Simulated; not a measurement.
# HfO2: C on a O site

Aim: put C on a O site into a supercell of HfO2 (Pca2_1 host), relax it, and see where its spin, its levels and any extra charge sit.

Method: DFT PBE, scalar-relativistic, plane waves, PAW.

## 1. Starting point

The structure is orthorhombic, space group Pca2_1 (No. 29). Conventional cell: a = 5.219 Å, b = 5.005 Å, c = 5.033 Å, α = 90.00°, β = 90.00°, γ = 90.00°. Hf (site symmetry 1) is surrounded by 7 O at 2.02 to 2.23 Å. O (site symmetry 1) is surrounded by 3 Hf at 2.02 to 2.13 Å. O (site symmetry 1) has 4 Hf at 2.11 to 2.23 Å in its first shell of neighbours.

As a file:

```xyz
48
Lattice="-5.2195 5.0048 5.0327 5.2195 -5.0048 5.0327 5.2195 5.0048 -5.0327" Properties=species:S:1:pos:R:3 pbc="T T T"
Hf    0.1723    1.3387    1.2151
Hf    0.1723    1.3387    6.2478
Hf    0.1723    6.3434    1.2151
Hf    5.3917    1.3387    1.2151
Hf    2.4375    1.3387   -1.3013
Hf    2.4375    1.3387    3.7314
Hf    2.4375    6.3434   -1.3013
Hf    7.6569    1.3387   -1.3013
Hf   -2.4375    3.6661    6.2478
Hf    2.7820   -1.3387    6.2478
Hf    2.7820    3.6661    1.2151
Hf    2.7820    3.6661    6.2478
Hf   -0.1723    3.6661    3.7314
Hf    5.0472   -1.3387    3.7314
Hf    5.0472    3.6661   -1.3012
Hf    5.0472    3.6661    3.7314
O     1.9201    0.3571    1.9087
O     1.9201    0.3571    6.9414
O     1.9201    5.3619    1.9087
O     7.1396    0.3571    1.9087
O    -4.5298    5.3619    4.4251
O     0.6896    0.3571    4.4251
O     0.6896    5.3619   -0.6076
O     0.6896    5.3619    4.4251
O    -1.3886    2.3028    2.4776
O    -1.3886    2.3028    7.5102
O    -1.3886    7.3075    2.4776
O     3.8308    2.3028    2.4776
O    -1.2211    2.3028    4.9939
O     3.9984   -2.7020    4.9939
O     3.9984    2.3028   -0.0388
O     3.9984    2.3028    4.9939
O     1.3886    2.7020   -0.0388
O     1.3886    2.7020    4.9939
O     1.3886    7.7068   -0.0388
O     6.6081    2.7020   -0.0388
O     1.2211    2.7020    2.4776
O     6.4405   -2.3028    2.4776
O     6.4405    2.7020   -2.5551
O     6.4405    2.7020    2.4776
O    -0.6896    4.6476    1.9087
O     4.5298   -0.3571    1.9087
O     4.5298    4.6476   -3.1240
O     4.5298    4.6476    1.9087
O    -1.9201    4.6476    4.4251
O     3.2994   -0.3571    4.4251
O     3.2994    4.6476   -0.6076
O     3.2994    4.6476    4.4251
```

The runs take a perfect supercell of 48 atoms; the defect goes to fractional position (0.225, 0.374, 0.220).

## 2. The perfect supercell

input.yaml reads:

```yaml
crystal:
  lattice:
    - [-5.219463, 5.004764, 5.032685]
    - [5.219463, -5.004764, 5.032685]
    - [5.219463, 5.004764, -5.032685]
  atoms:
    - { symbol: Hf, position: [0.25446, 0.137223, 0.150243] }
    - { symbol: Hf, position: [0.75446, 0.637223, 0.150243] }
    - { symbol: Hf, position: [0.75446, 0.137223, 0.650243] }
    - { symbol: Hf, position: [0.25446, 0.637223, 0.650243] }
    - { symbol: Hf, position: [0.00446, 0.104217, 0.367237] }
    - { symbol: Hf, position: [0.50446, 0.604217, 0.367237] }
    - { symbol: Hf, position: [0.50446, 0.104217, 0.867237] }
    - { symbol: Hf, position: [0.00446, 0.604217, 0.867237] }
    - { symbol: Hf, position: [0.986981, 0.387223, 0.132763] }
    - { symbol: Hf, position: [0.486981, 0.887223, 0.132763] }
    - { symbol: Hf, position: [0.486981, 0.387223, 0.632763] }
    - { symbol: Hf, position: [0.986981, 0.887223, 0.632763] }
    - { symbol: Hf, position: [0.736981, 0.354217, 0.349757] }
    - { symbol: Hf, position: [0.236981, 0.854217, 0.349757] }
    - { symbol: Hf, position: [0.236981, 0.354217, 0.849757] }
    - { symbol: Hf, position: [0.736981, 0.854217, 0.849757] }
    - { symbol: O, position: [0.225311, 0.37357, 0.219614] }
    - { symbol: O, position: [0.725311, 0.87357, 0.219614] }
    - { symbol: O, position: [0.725311, 0.37357, 0.719614] }
    - { symbol: O, position: [0.225311, 0.87357, 0.719614] }
    - { symbol: O, position: [0.975311, 0.005697, 0.101741] }
    - { symbol: O, position: [0.475311, 0.505697, 0.101741] }
    - { symbol: O, position: [0.475311, 0.005697, 0.601741] }
    - { symbol: O, position: [0.975311, 0.505697, 0.601741] }
    - { symbol: O, position: [0.476205, 0.11312, 0.097033] }
    - { symbol: O, position: [0.976205, 0.61312, 0.097033] }
    - { symbol: O, position: [0.976205, 0.11312, 0.597033] }
    - { symbol: O, position: [0.476205, 0.61312, 0.597033] }
    - { symbol: O, position: [0.726205, 0.379172, 0.113084] }
    - { symbol: O, position: [0.226205, 0.879172, 0.113084] }
    - { symbol: O, position: [0.226205, 0.379172, 0.613084] }
    - { symbol: O, position: [0.726205, 0.879172, 0.613084] }
    - { symbol: O, position: [0.266088, 0.129172, 0.402967] }
    - { symbol: O, position: [0.766088, 0.629172, 0.402967] }
    - { symbol: O, position: [0.766088, 0.129172, 0.902967] }
    - { symbol: O, position: [0.266088, 0.629172, 0.902967] }
    - { symbol: O, position: [0.516088, 0.36312, 0.386916] }
    - { symbol: O, position: [0.016088, 0.86312, 0.386916] }
    - { symbol: O, position: [0.016088, 0.36312, 0.886916] }
    - { symbol: O, position: [0.516088, 0.86312, 0.886916] }
    - { symbol: O, position: [0.653956, 0.12357, 0.398259] }
    - { symbol: O, position: [0.153956, 0.62357, 0.398259] }
    - { symbol: O, position: [0.153956, 0.12357, 0.898259] }
    - { symbol: O, position: [0.653956, 0.62357, 0.898259] }
    - { symbol: O, position: [0.903956, 0.255697, 0.280386] }
    - { symbol: O, position: [0.403956, 0.755697, 0.280386] }
    - { symbol: O, position: [0.403956, 0.255697, 0.780386] }
    - { symbol: O, position: [0.903956, 0.755697, 0.780386] }
basis:
  ecutwfc: 420
  fft_grid_basis: typed
kpoints:
  mp_grid: { grid: [2, 2, 2] }
hamiltonian:
  xc: pbe
  pseudopotentials: { kind: paw }
scf:
  occupations: { method: gaussian, width: 0.05 }
output:
  forces: true
  stress: false
  eigenvalues: true
  bader: false
  write_density: true
  volumetric_format: npy
```

Launch:

```console
$ dft run input.yaml --threads 4 --pin off --max-ram 10240MiB --backend cpu --events-out ev --progress --plain --runs-dir out
```

Log, cut to the lines that bear on the results:

```text
Warning: the atoms were moved onto the symmetric positions of the space group found under crystal.symmetry.tolerance 1.0e-5 (fractional; no operation is sought that the atoms, as they stand in a round, miss by more than twice it, and no atom is moved by as much as it), and the run uses [...]
Warning: RAYON_NUM_THREADS=4 ignored (pool sized by the plan → 4); use --threads N
[...]
Pseudopotentials: kind: paw
Pseudopotential: Hf, paw, valence charge 26, recommended cutoff 420 eV (normal), Hf.paw
Pseudopotential: O, paw, valence charge 6, recommended cutoff 420 eV (normal), O.paw
Functional definition: PBE
[...]
Crystal: 48 atoms, lattice volume = 525.859 Å³
Basis set: ecut = 420 eV, 10293 PW (Γ), exchange–correlation on 120×120×120 points (8 copies of the dense FFT grid, shifted against one another)
[...]
SCF iter   8: F=-269784.980348 eV  HF=-269784.980348 eV  |F-HF|=1.02e-8  |Δ(HF+E_count)|=   1.09e-7  Δρ=3.67e-6  dr2=6.04e-8  ethr=1.64e-11  ⟨swp⟩=10.0  Hψ=8104  notcnv=0
[...]
SCF converged after 8 iterations
Free energy (F): -269784.980348 eV
[...]
E sigma→0 (E₀):  -269784.980348 eV
Fermi energy:    17.492845 eV
[...]
--- Forces (eV/Å), atoms counted from 1 ---
  atom   1  Hf    -0.05227608     0.02670283     0.08950222
  atom   2  Hf    -0.05227608     0.02670283     0.08950222
  atom   3  Hf    -0.05227608     0.02670283     0.08950222
  atom   4  Hf    -0.05227608     0.02670283     0.08950222
  atom   5  Hf     0.05227608     0.02670283     0.08950222
  atom   6  Hf     0.05227608     0.02670283     0.08950222
  atom   7  Hf     0.05227608     0.02670283     0.08950222
  atom   8  Hf     0.05227608     0.02670283     0.08950222
[...]
--- Band table (eV; the first three rows and the last of 5) ---
[...]
```


## 3. Relaxing the defect cell

Atoms within 3.2 Å of the site are nudged at random by about 0.03 Å, and the nearest get small starting moments, so that symmetry and spin can break.

input.yaml reads:

```yaml
crystal:
  lattice:
    - [-5.219463, 5.004764, 5.032685]
    - [5.219463, -5.004764, 5.032685]
    - [5.219463, 5.004764, -5.032685]
  atoms:
    - { symbol: Hf, position: [0.2554214379, 0.1366769528, 0.1507726756], spin: 0.5 }
    - { symbol: Hf, position: [0.75446, 0.637223, 0.150243] }
    - { symbol: Hf, position: [0.75446, 0.137223, 0.650243] }
    - { symbol: Hf, position: [0.25446, 0.637223, 0.650243] }
    - { symbol: Hf, position: [0.00446, 0.104217, 0.367237] }
    - { symbol: Hf, position: [0.5068017308, 0.6051981229, 0.3683857569], spin: 0.5 }
    - { symbol: Hf, position: [0.50446, 0.104217, 0.867237] }
    - { symbol: Hf, position: [0.00446, 0.604217, 0.867237] }
    - { symbol: Hf, position: [0.9883780118, 0.3921951376, 0.1382603802], spin: 0.5 }
    - { symbol: Hf, position: [0.486981, 0.887223, 0.132763] }
    - { symbol: Hf, position: [0.486981, 0.387223, 0.632763] }
    - { symbol: Hf, position: [0.986981, 0.887223, 0.632763] }
    - { symbol: Hf, position: [0.736981, 0.354217, 0.349757] }
    - { symbol: Hf, position: [0.236981, 0.854217, 0.349757] }
    - { symbol: Hf, position: [0.236981, 0.354217, 0.849757] }
    - { symbol: Hf, position: [0.736981, 0.854217, 0.849757] }
    - { symbol: C, position: [0.2187704952, 0.367029585, 0.2252313197], spin: 0.5 }
    - { symbol: O, position: [0.725311, 0.87357, 0.219614] }
    - { symbol: O, position: [0.725311, 0.37357, 0.719614] }
    - { symbol: O, position: [0.225311, 0.87357, 0.719614] }
    - { symbol: O, position: [0.975577096, 0.0015551884, 0.0903200663] }
    - { symbol: O, position: [0.4783050373, 0.5013429769, 0.103756958] }
    - { symbol: O, position: [0.475311, 0.005697, 0.601741] }
    - { symbol: O, position: [0.975311, 0.505697, 0.601741] }
    - { symbol: O, position: [0.476205, 0.11312, 0.097033] }
    - { symbol: O, position: [0.976205, 0.61312, 0.097033] }
    - { symbol: O, position: [0.976205, 0.11312, 0.597033] }
    - { symbol: O, position: [0.4797560809, 0.6157397087, 0.6006729953] }
    - { symbol: O, position: [0.726205, 0.379172, 0.113084] }
    - { symbol: O, position: [0.226205, 0.879172, 0.113084] }
    - { symbol: O, position: [0.226205, 0.379172, 0.613084] }
    - { symbol: O, position: [0.726205, 0.879172, 0.613084] }
    - { symbol: O, position: [0.2591774192, 0.1247148914, 0.3965213923] }
    - { symbol: O, position: [0.766088, 0.629172, 0.402967] }
    - { symbol: O, position: [0.766088, 0.129172, 0.902967] }
    - { symbol: O, position: [0.266088, 0.629172, 0.902967] }
    - { symbol: O, position: [0.5177452085, 0.3637455237, 0.3865298579] }
    - { symbol: O, position: [0.016088, 0.86312, 0.386916] }
    - { symbol: O, position: [0.0172061987, 0.3598244193, 0.8863958146] }
    - { symbol: O, position: [0.516088, 0.86312, 0.886916] }
    - { symbol: O, position: [0.653956, 0.12357, 0.398259] }
    - { symbol: O, position: [0.1578714042, 0.6254003042, 0.3995529533] }
    - { symbol: O, position: [0.1587455797, 0.1202243536, 0.8988153098] }
    - { symbol: O, position: [0.653956, 0.62357, 0.898259] }
    - { symbol: O, position: [0.9010485308, 0.2525052903, 0.2807718406] }
    - { symbol: O, position: [0.3988555897, 0.7520682567, 0.2739832155] }
    - { symbol: O, position: [0.403956, 0.255697, 0.780386] }
    - { symbol: O, position: [0.903956, 0.755697, 0.780386] }
magnetization:
  spin_polarized: true
basis:
  ecutwfc: 420
  fft_grid_basis: typed
kpoints:
  mp_grid: { grid: [2, 2, 2] }
hamiltonian:
  xc: pbe
  pseudopotentials: { kind: paw }
scf:
  occupations: { method: gaussian, width: 0.05 }
output:
  forces: true
  stress: false
  eigenvalues: false
  bader: false
  write_density: false
  volumetric_format: npy
  populations: true
relax:
  adjacent_minimum: "off"
  max_steps: 30
  f_tol: 0.05
```

Launch:

```console
$ dft run input.yaml --threads 4 --pin off --max-ram 10240MiB --backend cpu --events-out ev --progress --plain --runs-dir out
```

Log:

```text
settings of this run that can trade accuracy for cost: output.eigenvalues: false. Do not mix this run's numbers with those of runs without the same settings; the input reference describes each key
Warning: RAYON_NUM_THREADS=4 ignored (pool sized by the plan → 4); use --threads N
Engine: dft, aarch64-unknown-linux-gnu
[... 2 set-up lines as earlier in the session ...]
Pseudopotential: C, paw, valence charge 4, recommended cutoff 420 eV (normal), C.paw
[... 2 set-up lines as earlier in the session ...]
  parameter kappa = 0.804
  parameter beta = 0.06672455060314922
  exchange = pbe_x(kappa = kappa, mu = beta*pi^2/3)
  correlation = pbe_c(beta = beta)
Crystal: 48 atoms, lattice volume = 525.859 Å³
Basis set: ecut = 420 eV, 10293 PW (Γ), exchange–correlation on 120×120×120 points (8 copies of the dense FFT grid, shifted against one another)
Bands: 365, of which v1, the nominal top of the filled ones, is band 303 counted from 1 (302 counted from 0)
Symmetry: 1 space group operations
Space group: P1 (ITA 1), of the structure as read, at distance tolerance 8.1e-5 Å
Magnetic group: BNS 1.1 (UNI 1), of the structure as read, at distance tolerance 8.1e-5 Å
k-points: 8
Non-local potential: Hf, projectors of the file, l = 0: 3, l = 1: 2, l = 2: 2, l = 3: 3
Non-local potential: C, projectors of the file, l = 0: 2, l = 1: 2, l = 2: 1
Non-local potential: O, projectors of the file, l = 0: 2, l = 1: 2, l = 2: 1
PAW form: soft (Blöchl's): semilocal exchange-correlation on the pseudo side does not see the compensation charge
PAW one-centre angular grid: Hf, 590 points (default); XC on 64 Gauss nodes
PAW one-centre angular grid: C, 110 points (default); XC on 64 Gauss nodes
PAW one-centre angular grid: O, 110 points (default); XC on 64 Gauss nodes
Initial density: superposition of atomic densities (chi_scale 0.1, normalization cell, long waves kept (reshape's long-wave potential 0.18 eV rms))
Starting moments: Σ|m| = 2 μB on 4 of 48 sites
Initial wavefunctions: pseudopotential atomic-orbital guess
Functional: x = pbe(κ = 0.804, μ = 0.2195149727645171), c = pbe(β = 0.06672455060314922)
SCF iter   1: F=—  HF=-269465.970890 eV  |F-HF|=—  |Δ(HF+E_count)|=         —  Δρ=4.53e-2 (↑4.33e-2 ↓4.53e-2)  dr2=3.90e1  dr2_m=7.36e-2  M=0.504 μB ∫|m|=0.782 μB  β_m=0.30  ethr=3.10e-3  ⟨swp⟩=5.0  Hψ=17217  notcnv=0  defer=237
Mixer restart at iter 1: flushing history
preconditioner: auto → Kerker (q_TF=auto, 2.794 Å⁻¹)  [metal: Δε(μ)=0.043 eV  Ē_g=18.925 eV  σ=0.050 eV  W_gap=0.44  n_scr=192 (ndim 8)  ℏωp=38.8 eV  f_vac=0.000  D(μ)=11.18/eV (n_scr^D=62)]
spin=Collinear: Kerker preconditioning applied to the charge; magnetization (m = ρ↑ − ρ↓) channel mixes plain (no charge-response kernel on spin).
SCF iter   2: F=—  HF=-269464.208595 eV  |F-HF|=—  |Δ(HF+E_count)|=    1.76e0  Δρ=3.25e-2 (↑3.05e-2 ↓3.25e-2)  dr2=2.29e1  dr2_m=4.43e-2  M=0.449 μB ∫|m|=0.678 μB  β_m=0.60  ethr=3.10e-3  ⟨swp⟩=2.0  Hψ=6812  notcnv=0  defer=892
SCF iter   3: F=—  HF=-269462.206326 eV  |F-HF|=—  |Δ(HF+E_count)|=    2.00e0  Δρ=1.22e-2 (↑1.15e-2 ↓1.22e-2)  dr2=6.13e0  dr2_m=6.41e-3  M=0.311 μB ∫|m|=0.446 μB  β_m=0.58  ethr=3.10e-3  ⟨swp⟩=2.5  Hψ=7484  notcnv=0  defer=892
SCF iter   4: F=—  HF=-269460.439884 eV  |F-HF|=—  |Δ(HF+E_count)|=    1.77e0  Δρ=6.53e-3 (↑6.53e-3 ↓6.42e-3)  dr2=1.44e0  dr2_m=1.75e-2  M=0.172 μB ∫|m|=0.505 μB  β_m=0.79  ethr=1.01e-3  ⟨swp⟩=2.6  Hψ=11670  notcnv=0  defer=874
SCF iter   5: F=—  HF=-269461.066237 eV  |F-HF|=—  |Δ(HF+E_count)|=   6.26e-1  Δρ=4.85e-3 (↑4.85e-3 ↓4.73e-3)  dr2=3.71e-1  dr2_m=6.10e-2  M=0.000 μB ∫|m|=0.975 μB  β_m=0.77  ethr=2.37e-4  ⟨swp⟩=2.2  Hψ=10168  notcnv=0  defer=878
SCF iter   6: F=—  HF=-269461.032060 eV  |F-HF|=—  |Δ(HF+E_count)|=   3.42e-2  Δρ=2.59e-3 (↑2.35e-3 ↓2.59e-3)  dr2=1.07e-1  dr2_m=1.31e-2  M=0.000 μB ∫|m|=1.173 μB  β_m=0.88  ethr=6.12e-5  ⟨swp⟩=2.9  Hψ=10672  notcnv=0  defer=878
[... 117 lines left out ...]
    - { symbol: O, position: [0.7258861765161956, 0.3720062567662187, 0.7283336487824887] }
    - { symbol: O, position: [0.22399013731136042, 0.8722211693770006, 0.7259019804078326] }
    - { symbol: O, position: [0.971552191959518, -0.014254568997277561, 0.10090568669221572] }
    - { symbol: O, position: [0.4786217502343005, 0.5075660344172811, 0.10152701965235053] }
    - { symbol: O, position: [0.4739054428735153, -0.00033559413978404007, 0.6020983413093758] }
    - { symbol: O, position: [0.976103503288958, 0.4988492007217554, 0.6025561246208436] }
    - { symbol: O, position: [0.476754216425753, 0.11291763872975846, 0.09737748282730027] }
    - { symbol: O, position: [0.9715991538133509, 0.6195600499382538, 0.09548072541948072] }
    - { symbol: O, position: [0.9768610948058153, 0.1175650034880317, 0.5983082161230515] }
    - { symbol: O, position: [0.46878647140267093, 0.6099205880193421, 0.5868150407146507] }
    - { symbol: O, position: [0.7159062549025528, 0.37785614921705146, 0.10643476784114644] }
    - { symbol: O, position: [0.22592914933621366, 0.8720970117140271, 0.1087401037973027] }
    - { symbol: O, position: [0.22536133375998485, 0.3774345156258442, 0.6078870553705276] }
    - { symbol: O, position: [0.7313103147872824, 0.8819110652430195, 0.6163260760877307] }
    - { symbol: O, position: [0.2713400181574666, 0.12647994405099616, 0.40283180522471157] }
    - { symbol: O, position: [0.7766867425300519, 0.6309244782420129, 0.40421346224824733] }
    - { symbol: O, position: [0.7636401658257619, 0.1242183162587141, 0.9012743692490148] }
    - { symbol: O, position: [0.2684225307101491, 0.626742086079936, 0.902400747467222] }
    - { symbol: O, position: [0.5268470438589357, 0.3664383823757696, 0.39624370614580817] }
    - { symbol: O, position: [0.022515598865129383, 0.8697312206289124, 0.3945509389874681] }
    - { symbol: O, position: [0.018338275351668043, 0.3649993128612581, 0.8926171256820339] }
    - { symbol: O, position: [0.5161842796468676, 0.8614885299382676, 0.8869705833541739] }
    - { symbol: O, position: [0.6504962692345067, 0.12408102327464667, 0.3988286974157372] }
    - { symbol: O, position: [0.14336935138795648, 0.6196212591067332, 0.3947596145820919] }
    - { symbol: O, position: [0.15403137148647827, 0.13182241597829814, 0.9087087787169142] }
    - { symbol: O, position: [0.6428889091939625, 0.6200354746457633, 0.8936193528550677] }
    - { symbol: O, position: [0.8931553594945971, 0.2469722817130903, 0.2717218225352873] }
    - { symbol: O, position: [0.41074506343722805, 0.7617720025969614, 0.28412203493942484] }
    - { symbol: O, position: [0.39456627064906946, 0.24781384962728123, 0.7731614182368367] }
    - { symbol: O, position: [0.8996101502377607, 0.7501671842945719, 0.7745666507977713] }
--- Löwdin populations: 48 sites ---
  site symbol       q [e]    m [muB]
     0     Hf     24.6733    -0.0168
     1     Hf     24.5905     0.0005
     2     Hf     24.5813     0.0024
     3     Hf     24.5817    -0.0010
     4     Hf     24.5849     0.0045
     5     Hf     24.6807    -0.0076
     6     Hf     24.5883     0.0000
     7     Hf     24.5859    -0.0000
     8     Hf     24.7061     0.0025
     9     Hf     24.5851     0.0001
    10     Hf     24.5869    -0.0008
    11     Hf     24.5838    -0.0020
    12     Hf     24.5972     0.0031
    13     Hf     24.5784    -0.0008
    14     Hf     24.5852     0.0005
    15     Hf     24.5833     0.0007
    16      C      4.5348     0.0244
    17      O      6.6564     0.0001
    18      O      6.6672     0.0010
    19      O      6.6629    -0.0023
    20      O      6.6561     0.0006
    21      O      6.6437     0.0014
    22      O      6.6611     0.0006
    23      O      6.6605     0.0001
    24      O      6.6540     0.0010
    25      O      6.6535    -0.0005
    26      O      6.6636     0.0002
    27      O      6.6540     0.0029
    28      O      6.6516     0.0117
    29      O      6.6474    -0.0151
    30      O      6.6568     0.0015
    31      O      6.6554    -0.0000
    32      O      6.6476     0.0102
    33      O      6.6545    -0.0043
    34      O      6.6505    -0.0008
    35      O      6.6590    -0.0005
    36      O      6.6503     0.0162
    37      O      6.6614    -0.0010
    38      O      6.6475     0.0157
    39      O      6.6616    -0.0002
    40      O      6.6616     0.0006
    41      O      6.6465    -0.0457
    42      O      6.6492    -0.0168
    43      O      6.6629    -0.0002
    44      O      6.6569     0.0052
    45      O      6.6529     0.0081
    46      O      6.6649    -0.0002
    47      O      6.6649     0.0002
  spilling = 0.002403 (of n_electrons = 606.000000)
settings of this run that can trade accuracy for cost: output.eigenvalues: false. Do not mix this run's numbers with those of runs without the same settings; the input reference describes each key
```


| step | energy from step 1 (eV) | largest force component (eV/Å) |
| --- | --- | --- |
| 1 | 0.000 | 2.814 |
| 2 | -0.582 | 0.503 |
| 3 | -0.696 | 0.268 |
| 4 | -0.709 | 0.388 |
| 5 | -0.736 | 0.227 |
| 6 | -0.750 | 0.043 |
| 7 | -0.750 | 0.042 |

(Part 1 of 4 ends here.)

Timing: 5 timed runs behind this (inputs of 48 atoms) took 27 s to 21 min of wall time each (median 7.3 min), on 4 threads of Arm Neoverse V1. The machines were shared, and the program was a development build.
